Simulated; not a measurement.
ZrNbCN:

```
Nb Zr N C
1.0
     1.61401    0.93185    5.30241
    -1.61401    0.93185    5.30241
     0.00000   -1.86370    5.30241
Nb Zr N C
1 1 1 1
Direct
  0.25322 0.25322 0.25322
  0.74765 0.74765 0.74765
  0.50240 0.50240 0.50240
  0.99672 0.99672 0.99672
```

The cell comes from a database or a generator and needn't be the stable form of this composition.

Base run:

* Program: an electronic-structure code
* Functional: PBEsol
* Potentials or basis: all-electron LAPW, scalar-relativistic
* Cutoff: 290 eV
* Density cutoff: 1159 eV
* Basis error allowed: 0.001 eV/atom
* k mesh: 10 × 10 × 10
* Occupations: fermi-dirac, width 0.05 eV
* Spin: no spin polarisation

Its results: pressure -10.8 GPa; largest force 0.126 eV/Å.

Task: The run is repeated on the same cell with these changes: functional from PBEsol to LDA; basis error allowed from 0.001 eV/atom to 0.002 eV/atom. What comes out?

Result: Pressure -15.4 GPa; largest force 0.138 eV/Å.

Not every run made on this cell is shown here.

Wall-clock times with 4 atoms in the input: LDA band structure, 78 s on 2 threads of Arm Neoverse V2; PBEsol single point, 93 s on 2 threads of AMD EPYC 7R43 (Zen 3). This isn't a like-for-like benchmark. The hosts were shared with other jobs. The program was a development build.
